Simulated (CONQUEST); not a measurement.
**BiTe under changes of volume**

One of the cells (34.532 Å³/atom); the others are scaled copies at fixed shape and fractional positions:

```
Bi Te
1.0
     4.60528    0.00000    0.00000
     0.00000    4.60528    0.00000
     0.00000    0.00000    6.51285
Bi Te
2 2
Direct
  0.00000 0.00000 0.00000
  0.50000 0.50000 0.50000
  0.00000 0.00000 0.50000
  0.50000 0.50000 0.00000
```

- Program: CONQUEST 1.3
- Functional: PBEsol
- Potentials or basis: PseudoDojo NC PBEsol, DZP, grid of 48 × 48 × 64 points
- k mesh: 6 × 6 × 4
- Occupations: fermi-dirac, width 0.05 eV
- Spin: no spin polarisation

| volume (Å³/atom) | energy over the lowest point (meV/atom) | pressure (GPa) |
| --- | --- | --- |
| 31.824 | ? | ? |
| 32.501 | 2.03 | 1.1 |
| 33.178 | 0.00 | -0.2 |
| 34.532 | 9.66 | -2.0 |
| 35.209 | 19.69 | -2.7 |
| 35.886 | 32.69 | -3.4 |

Question: What does the run at 31.824 Å³/atom give?

Answer: Energy over the lowest point 8.94 meV/atom; pressure 2.2 GPa.

Worked out: A Birch-Murnaghan fit of order 3 (a polynomial in V^(-2/3)) to the other rows has its minimum at 33.10 Å³/atom with B0 = V·E''(V) = 56 GPa and B' = 7.4. It gives 9.68 meV/atom at 31.824 Å³/atom, against the run's 8.94, and -dE/dV = 2.6 GPa, against 2.2.

Energies are extrapolated to zero smearing.

Caveats: the basis of atomic orbitals isn't converged, which shifts pressures, moduli and gaps; the run breaks the cell's symmetry a little.

Run times: 5 timed runs behind this (PBEsol equation of state) took 62 to 66 s of wall time each (median 63 s), on one thread of Intel Xeon Platinum 8259CL (Skylake/Cascade Lake). Launch command: `OMP_NUM_THREADS=1 Conquest`. The hosts were shared with other jobs.
